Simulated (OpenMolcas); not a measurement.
# Cr⁴⁺ among point charges: CASSCF and CASPT2 levels and susceptibility

How does a field of 3 point charges split the states of Cr⁴⁺, and what χT follows?

Program: OpenMolcas 26.06. Level of theory: state-averaged CASSCF and CASPT2, spin-orbit coupling by RASSI with atomic mean-field integrals. These are calculated values, not measurements, unless marked.

### 1 Starting point

```
Species                           : Cr⁴⁺ (chromium, Z = 24, 20 electrons)
Basis                             : ANO-RCC-VTZP [6s5p3d2f1g], 59 functions
Scalar Hamiltonian                : DKH2, point nucleus
Inactive shells                   : 1s 2s 2p 3s 3p
Active space                      : 2 electrons in 5 orbitals (3d)
Some configurations of this space : 3d²
Orbitals                          : optimised for each spin and parity, averaged over all roots
```

The outer shells:

3d2
```
3d [↑ ][↑ ][  ][  ][  ]
```

The ion sits among 3 point charges of -1.6 e arranged as a planar triangle (D3h), 1.97 Å from the ion.

Each step is its own input file, run in one work folder so that later steps find the files of earlier ones. Labels, J, g values, rates, χT and fits are worked out afterwards by a script from the matrices that RASSI stores.

### 2 Basis and integrals

Contents of a.inp:

```
&GATEWAY
Coord
1

Cr 0.0 0.0 0.0
Basis=ANO-RCC-VTZP
Group=NoSym
NoMove
AngMom=0.0 0.0 0.0
AMFI
XField
3 Angstrom 0
1.970000 0.000000 0.000000 -1.600000
-0.985000 1.706070 0.000000 -1.600000
-0.985000 -1.706070 0.000000 -1.600000
&SEWARD
```

On the command line:

```sh
OMP_NUM_THREADS=1 MOLCAS_MEM=1689 MOLCAS_PROJECT=a pymolcas a.inp > a.log
```

The log of the run:

```text
Basis set label: CR.ANO-RCC...6S5P3D2F1G.

      Electronic valence basis set:
      ------------------
      Associated Effective Charge  24.000000 au
      Associated Actual Charge     24.000000 au
      Nuclear Model: Point charge

      Shell  nPrim  nBasis  Cartesian Spherical Contaminant
         s      21       6        X
         p      15       5        X
         d      10       3                 X
         f       6       2                 X
         g       4       1                 X
                  Relativistic Douglas-Kroll-Hess integrals:
                    - DKH order of Hamiltonian: 2
                    - DKH order of Properties : 0
                  Atomic mean-field integrals
```

### 3 CASSCF: triplets, 10 roots

Contents of a.inp:

```
&RASSCF
FileOrb=start.orb
Symmetry=1
Spin=3
nActEl=2 0 0
Inactive=9
Ras2=5
CIRoot=10 10 1
SDav=10
CIMx=300
Iter=120 100
PrWF=0.3
OrbListing=Nothing
MaxOrb=0
>>> COPY $Project.JobIph JOB001
```

On the command line:

```sh
OMP_NUM_THREADS=1 MOLCAS_MEM=1689 MOLCAS_PROJECT=a pymolcas a.inp > a.log
```

start.orb holds the contracted functions of the basis, ordered by shell, or the orbitals of the step before.

The log of the run:

```text
Wave function specifications:
      -----------------------------

      Number of closed shell electrons          18
      Number of electrons in active shells       2
      Max number of holes in RAS1 space          0
      Max nr of electrons in RAS3 space          0
      Number of inactive orbitals                9
      Number of active orbitals                  5
      Number of secondary orbitals              45
      Spin quantum number                      1.0
      State symmetry                             1
Orbital specifications:
      -----------------------

      Symmetry species                           1
                                                 a
      Frozen orbitals                            0
      Inactive orbitals                          9
      Active orbitals                            5
      RAS1 orbitals                              0
      RAS2 orbitals                              5
      RAS3 orbitals                              0
      Secondary orbitals                        45
      Deleted orbitals                           0
      Number of basis functions                 59
      Number of CSFs                            10
      Number of root(s) required                10
      Iter CI   SX   CI       RASSCF       Energy    max ROT     max BLB   max BLB  Level Ln srch  Step   QN
          iter iter root      energy       change     param      element    value   shift minimum  type update
 Nr of preliminary CI iterations:   1
      Total energies have been shifted. Add                -1000.00 au
        1   1   11    0   -50.67996627    0.00E+00  -2.95E-01*   8  22 1 -6.05E-01*  0.00   0.00    SX    NO
        2   1   12    0   -51.12246940   -4.43E-01* -2.71E-02    9  23 1  1.82E-01*  0.00   0.00    SX    NO
        3   1   11    0   -51.13755242   -1.51E-02* -2.23E-02    8  22 1 -4.17E-02*  0.00   0.00    SX    NO
        4   1   11    0   -51.13898664   -1.43E-03* -1.43E-02    9  23 1  1.74E-02*  0.00   0.00    SX    NO
        5   1   10    0   -51.13918995   -2.03E-04*  7.47E-03    8  22 1 -6.50E-03*  0.00   0.67    QN   YES
        6   1    9    0   -51.13925482   -6.49E-05*  1.54E-03    8  22 1 -5.94E-04*  0.00   1.00    QN   YES
        7   1    8    0   -51.13925527   -4.50E-07* -6.04E-04    9  23 1  3.36E-04*  0.00   0.62    QN   YES
        8   1    7    0   -51.13925555   -2.74E-07*  3.93E-05    9  23 1  2.17E-05   0.00   0.99    QN   YES
        9   1    6    0   -51.13925555   -1.01E-09   1.38E-05    8  22 1 -7.95E-06   0.00   0.71    QN   YES
      Convergence after  9 iterations
       10   1    6    0   -51.13925555   -2.44E-10   1.38E-05    8  10 1 -1.92E-06   0.00   0.71    QN   YES
      Natural orbitals and occupation numbers for root  1
      sym 1:   0.087200   0.912800  -0.000000   0.912800   0.087200
      Natural orbitals and occupation numbers for root  2
      sym 1:   0.213335   0.786665   0.000000   0.786665   0.213335
      Natural orbitals and occupation numbers for root  3
      sym 1:   0.000000   0.213335   0.786665   0.786665   0.213335
::    RASSCF root number  1 Total energy:  -1051.17613638
::    RASSCF root number  2 Total energy:  -1051.17248471
::    RASSCF root number  3 Total energy:  -1051.17248471
::    RASSCF root number  4 Total energy:  -1051.16311320
::    RASSCF root number  5 Total energy:  -1051.16311320
::    RASSCF root number  6 Total energy:  -1051.15841869
::    RASSCF root number  7 Total energy:  -1051.15839759
::    RASSCF root number  8 Total energy:  -1051.08751968
::    RASSCF root number  9 Total energy:  -1051.08751968
::    RASSCF root number 10 Total energy:  -1051.05336765
```

### 4 CASSCF: singlets, 15 roots

Contents of a.inp:

```
&RASSCF
FileOrb=start.orb
Symmetry=1
Spin=1
nActEl=2 0 0
Inactive=9
Ras2=5
CIRoot=15 15 1
SDav=15
CIMx=300
Iter=120 100
PrWF=0.3
OrbListing=Nothing
MaxOrb=0
>>> COPY $Project.JobIph JOB002
```

The log of the run:

```text
Wave function specifications:
      -----------------------------

      Number of closed shell electrons          18
      Number of electrons in active shells       2
      Max number of holes in RAS1 space          0
      Max nr of electrons in RAS3 space          0
      Number of inactive orbitals                9
      Number of active orbitals                  5
      Number of secondary orbitals              45
      Spin quantum number                      0.0
      State symmetry                             1
Orbital specifications:
      -----------------------

      Symmetry species                           1
                                                 a
      Frozen orbitals                            0
      Inactive orbitals                          9
      Active orbitals                            5
      RAS1 orbitals                              0
      RAS2 orbitals                              5
      RAS3 orbitals                              0
      Secondary orbitals                        45
      Deleted orbitals                           0
      Number of basis functions                 59
      Number of CSFs                            15
      Number of root(s) required                15
      Iter CI   SX   CI       RASSCF       Energy    max ROT     max BLB   max BLB  Level Ln srch  Step   QN
          iter iter root      energy       change     param      element    value   shift minimum  type update
 Nr of preliminary CI iterations:   1
      Total energies have been shifted. Add                -1000.00 au
        1   1   11    0   -51.05507557    0.00E+00  -1.59E-02   11  28 1 -7.92E-03*  0.00   0.00    SX    NO
        2   1   10    0   -51.05556377   -4.88E-04*  5.21E-03    9  22 1 -8.05E-03*  0.00   0.00    SX    NO
        3   1    9    0   -51.05561478   -5.10E-05* -2.58E-03    9  22 1  2.66E-03*  0.00   0.00    SX    NO
        4   1    9    0   -51.05562468   -9.89E-06* -1.77E-03    8  21 1 -1.30E-03*  0.00   0.00    SX    NO
        5   1    9    0   -51.05562702   -2.34E-06* -7.56E-04    8  21 1  5.85E-04*  0.00   0.65    QN   YES
        6   1    7    0   -51.05562795   -9.36E-07* -6.84E-05    8  21 1  3.34E-05   0.00   0.99    QN   YES
        7   1    7    0   -51.05562796   -3.22E-09  -1.98E-05    9  22 1 -2.11E-05   0.00   0.65    QN   YES
      Convergence after  7 iterations
        8   1    7    0   -51.05562796   -1.27E-09  -1.98E-05    6  16 1 -3.27E-07   0.00   0.65    QN   YES
      Natural orbitals and occupation numbers for root  1
      sym 1:   0.311351   0.688589   0.311471   0.688589   0.000000
      Natural orbitals and occupation numbers for root  2
      sym 1:   0.311411   0.688589   0.000000   0.688589   0.311411
      Natural orbitals and occupation numbers for root  3
      sym 1:   0.770564   0.770564  -0.000000   0.229436   0.229436
::    RASSCF root number  1 Total energy:  -1051.10127740
::    RASSCF root number  2 Total energy:  -1051.10127740
::    RASSCF root number  3 Total energy:  -1051.09614894
::    RASSCF root number  4 Total energy:  -1051.09614894
::    RASSCF root number  5 Total energy:  -1051.09577021
::    RASSCF root number  6 Total energy:  -1051.06995253
::    RASSCF root number  7 Total energy:  -1051.06705766
::    RASSCF root number  8 Total energy:  -1051.06705766
::    RASSCF root number  9 Total energy:  -1051.06004690
::    RASSCF root number 10 Total energy:  -1051.06004690
::    RASSCF root number 11 Total energy:  -1051.04619375
::    RASSCF root number 12 Total energy:  -1051.04619168
::    RASSCF root number 13 Total energy:  -1051.02083190
::    RASSCF root number 14 Total energy:  -1051.02083190
::    RASSCF root number 15 Total energy:  -1050.88558558
```

### 5 State interaction with spin-orbit coupling

Contents of a.inp:

```
&RASSI
NrOfJobIphs=2 10 15
1 2 3 4 5 6 7 8 9 10
1 2 3 4 5 6 7 8 9 10 11 12 13 14 15
IphNames
JOB001
JOB002
EJob
SpinOrbit
DIPRint=1.0
SOCoupling=1000.0
Subsets=2
Property=9
'ANGMOM' 1 'ANGMOM' 2 'ANGMOM' 3 'MLTPL  1' 1 'MLTPL  1' 2 'MLTPL  1' 3
'AMFI' 1 'AMFI' 2 'AMFI' 3
SOProperty=3
'ANGMOM' 1 'ANGMOM' 2 'ANGMOM' 3
```

The log of the run:

```text
SPIN-FREE ENERGIES:
  (Shifted by EMIN (a.u.) =      -1051.1761363807)

 SF State       Relative EMIN(au)   Rel lowest level(eV)    D:o, cm**(-1)      L_eff

     1             0.0000000000        0.0000000000              0.0000         3.0
     2             0.0036516703        0.0993670097            801.4490         3.0
     3             0.0036516703        0.0993670097            801.4490         3.0
     4             0.0130231796        0.3543787713           2858.2576         3.0
     5             0.0130231796        0.3543787713           2858.2576         3.0
     6             0.0177176894        0.4821228907           3888.5834         3.0
     7             0.0177387889        0.4826970353           3893.2141         3.0
    11             0.0748589785        2.0370165789          16429.6467         2.2
    12             0.0748589785        2.0370165789          16429.6467         2.2
    13             0.0799874379        2.1765690667          17555.2134         2.5
    14             0.0799874379        2.1765690667          17555.2134         2.5
    15             0.0803661753        2.1868750382          17638.3367         2.5
     8             0.0886167005        2.4113832656          19449.1177         1.1
     9             0.0886167005        2.4113832656          19449.1177         1.1
    16             0.1061838490        2.8894097275          23304.6611         3.6
    17             0.1090787251        2.9681833187          23940.0130         3.7
    18             0.1090787251        2.9681833187          23940.0130         3.7
    19             0.1160894798        3.1589556749          25478.6958         3.9
    20             0.1160894798        3.1589556749          25478.6958         3.9
    10             0.1227687257        3.3407072142          26944.6208         1.1
    21             0.1299426336        3.5359191937          28519.1116         4.0
    22             0.1299446988        3.5359753894          28519.5649         4.0
    23             0.1553044797        4.2260501838          34085.3934         4.0
    24             0.1553044797        4.2260501838          34085.3934         4.0
    25             0.2905507994        7.9062900272          63768.5296         0.1
     Dipole printing threshold changed to   1.00000000E+00

++ Dipole transition strengths (spin-free states):
   -----------------------------------------------
     for osc. strength at least  1.00000000E+00

  ( Max oscillator strength is only    3.4249365844308063E-007 )
--
Eigenvalues of complex Hamiltonian:
   -----------------------------------
  (Shifted by EMIN (a.u.) =      -1051.1761363807)

 SO State       Relative EMIN(au)   Rel lowest level(eV)    D:o, cm**(-1)     J-value

     1            -0.0015015731        0.0000000000              0.0000         2.2
     2            -0.0007859890        0.0194720352            157.0526         2.6
     3            -0.0007859890        0.0194720350            157.0526         2.6
     4             0.0029019539        0.1198260753            966.4625         3.0
     5             0.0040514663        0.1511058995           1218.7513         3.3
     6             0.0040514663        0.1511058997           1218.7513         3.3
     7             0.0040746339        0.1517363215           1223.8360         2.7
     8             0.0040746339        0.1517363212           1223.8360         2.7
     9             0.0043165715        0.1583197799           1276.9351         3.8
    10             0.0118175843        0.3624327368           2923.2172         2.8
    11             0.0118175843        0.3624327367           2923.2172         2.8
    12             0.0127036846        0.3865447536           3117.6937         2.3
    13             0.0127036846        0.3865447547           3117.6937         2.3
    14             0.0140760485        0.4238886777           3418.8928         2.1
    15             0.0140783056        0.4239500959           3419.3881         2.1
    16             0.0160241838        0.4769001397           3846.4590         2.4
    17             0.0160241838        0.4769001390           3846.4590         2.4
    18             0.0181501695        0.5347511592           4313.0590         2.3
    19             0.0181690112        0.5352638676           4317.1942         2.3
    20             0.0199518783        0.5837781524           4708.4883         1.6
    21             0.0199518783        0.5837781524           4708.4883         1.6
    22             0.0747075187        2.0737550335          16725.9623         1.3
    23             0.0747075187        2.0737550336          16725.9623         1.3
    24             0.0797797174        2.2117765914          17839.1813         2.3
    25             0.0797797174        2.2117765914          17839.1813         2.3
    26             0.0802489441        2.2245448998          17942.1646         2.5
    27             0.0878620187        2.4317072128          19613.0414         1.1
    28             0.0878888359        2.4324369449          19618.9271         1.1
    29             0.0888008751        2.4572547979          19819.0965         1.4
    30             0.0888008751        2.4572547979          19819.0965         1.4
    31             0.0895936374        2.4788269573          19993.0877         1.1
    32             0.0895936374        2.4788269573          19993.0877         1.1
    33             0.1061858410        2.9303238177          23634.6555         3.6
    34             0.1091000751        3.0096241676          24274.2560         3.6
    35             0.1091000751        3.0096241676          24274.2560         3.6
    36             0.1161293158        3.2008995526          25816.9960         3.4
    37             0.1161293158        3.2008995526          25816.9960         3.4
    38             0.1228583117        3.3840048585          27293.8399         1.4
    39             0.1228583117        3.3840048585          27293.8399         1.4
    40             0.1228752912        3.3844668943          27297.5664         1.7
    41             0.1299616828        3.5772974339          28852.8496         2.9
Weights of the five most important spin-orbit-free states for each spin-orbit state.

 SO State  Total energy (au)           Spin-free states, spin, and weights
 -------------------------------------------------------------------------------------------------------
    1        -0.001502       1 1.0  0.7462    2 1.0  0.1266    3 1.0  0.1266   15 0.0  0.0004   16 0.0  0.0002
    2        -0.000786       1 1.0  0.8435    3 1.0  0.1530    5 1.0  0.0015    4 1.0  0.0015   13 0.0  0.0004
    3        -0.000786       1 1.0  0.8435    2 1.0  0.1530    4 1.0  0.0015    5 1.0  0.0015   14 0.0  0.0004
    4         0.002902       2 1.0  0.5000    3 1.0  0.5000    8 1.0  0.0000    9 1.0  0.0000    6 1.0  0.0000
    5         0.004051       3 1.0  0.8056    1 1.0  0.1555    4 1.0  0.0194    5 1.0  0.0194   18 0.0  0.0002
    6         0.004051       2 1.0  0.8056    1 1.0  0.1555    4 1.0  0.0194    5 1.0  0.0194   17 0.0  0.0002
    7         0.004075       3 1.0  0.4828    2 1.0  0.4828    5 1.0  0.0335   11 0.0  0.0003    6 1.0  0.0003
    8         0.004075       3 1.0  0.4828    2 1.0  0.4828    4 1.0  0.0335   12 0.0  0.0003    6 1.0  0.0003
    9         0.004317       2 1.0  0.3730    3 1.0  0.3730    1 1.0  0.2535   15 0.0  0.0004   16 0.0  0.0000
   10         0.011818       5 1.0  0.4789    4 1.0  0.4789    3 1.0  0.0410    1 1.0  0.0008   13 0.0  0.0005
   11         0.011818       5 1.0  0.4789    4 1.0  0.4789    2 1.0  0.0410    1 1.0  0.0008   14 0.0  0.0005
   12         0.012704       5 1.0  0.7906    6 1.0  0.0891    7 1.0  0.0886    3 1.0  0.0155    2 1.0  0.0155
```

Time for these steps: 6.4 s (1 thread, shared host).

States without spin-orbit coupling:

| state | degeneracy | E (cm-1) | free-ion L (%) |
| --- | --- | --- | --- |
| 3A2 | 1 | 0 | F (97) |
| 3E | 2 | 801 | F (97) |
| 3E | 2 | 2858 | F (100) |
| 3A2 | 1 | 3889 | F (100) |
| 3A1 | 1 | 3893 | F (100) |
| 1E | 2 | 16430 | D (93) |
| 1E | 2 | 17555 | D (82) |
| 1A1 | 1 | 17638 | D (78) |
| 3E | 2 | 19449 | P (97) |
| 1A1 | 1 | 23305 | G (79) |
| 1E | 2 | 23940 | G (82) |
| 1E | 2 | 25479 | G (93) |
| 3A2 | 1 | 26945 | P (97) |
| 1A1 | 1 | 28519 | G (100) |
| 1A2 | 1 | 28520 | G (100) |
| 1E | 2 | 34085 | G (100) |
| 1A1 | 1 | 63769 | S (98) |

With spin-orbit coupling:

```
E (cm-1)  Degeneracy  Label  2S+1                g
     0.0           1     A1     3                 
   157.1           2      E     3   0.00 0.00 3.68
   966.5           1     A2     3                 
    1219           2      E     3   0.00 0.00 2.23
    1224           2      E     3   0.00 0.00 5.93
    1277           1     A1     3                 
    2923           2      E     3   0.00 0.00 0.08
    3118           2      E     3   0.00 0.00 3.70
    3419           1     A1     3                 
    3419           1     A2     3                 
    3846           2      E     3   0.00 0.00 2.36
    4313           1     A1     3                 
    4317           1     A2     3                 
    4708           2      E     3  0.00 0.00 10.00
   16726           2      E     1   0.00 0.00 4.03
   17839           2      E     1   0.00 0.00 2.00
   17942           1     A1     1                 
   19613           1     A2     3                 
   19619           1     A1     3                 
   19819           2      E     3   0.00 0.00 2.00
   19993           2      E     3   0.00 0.00 5.97
   23635           1     A1     1                 
   24274           2      E     1   0.00 0.00 2.00
   25817           2      E     1   0.00 0.00 4.00
```

Labels of spin-orbit levels are those of the rotation subgroup (D3 for D3h). Principal g values are given for doublets only; a zero marks a field direction without first-order Zeeman splitting.

Powder χT (cm³ K/mol): 0.00 at 2 K, 0.01 at 5 K, 0.01 at 10 K, 0.02 at 20 K, 0.06 at 50 K, 0.19 at 100 K, 0.31 at 150 K, 0.41 at 200 K, 0.51 at 250 K, 0.60 at 300 K.

(Continued in part 2 of 2.)

Of two timed runs behind this, the shorter took 5.6 s of wall time and the longer 6.4 s, on one thread (processor not recorded).
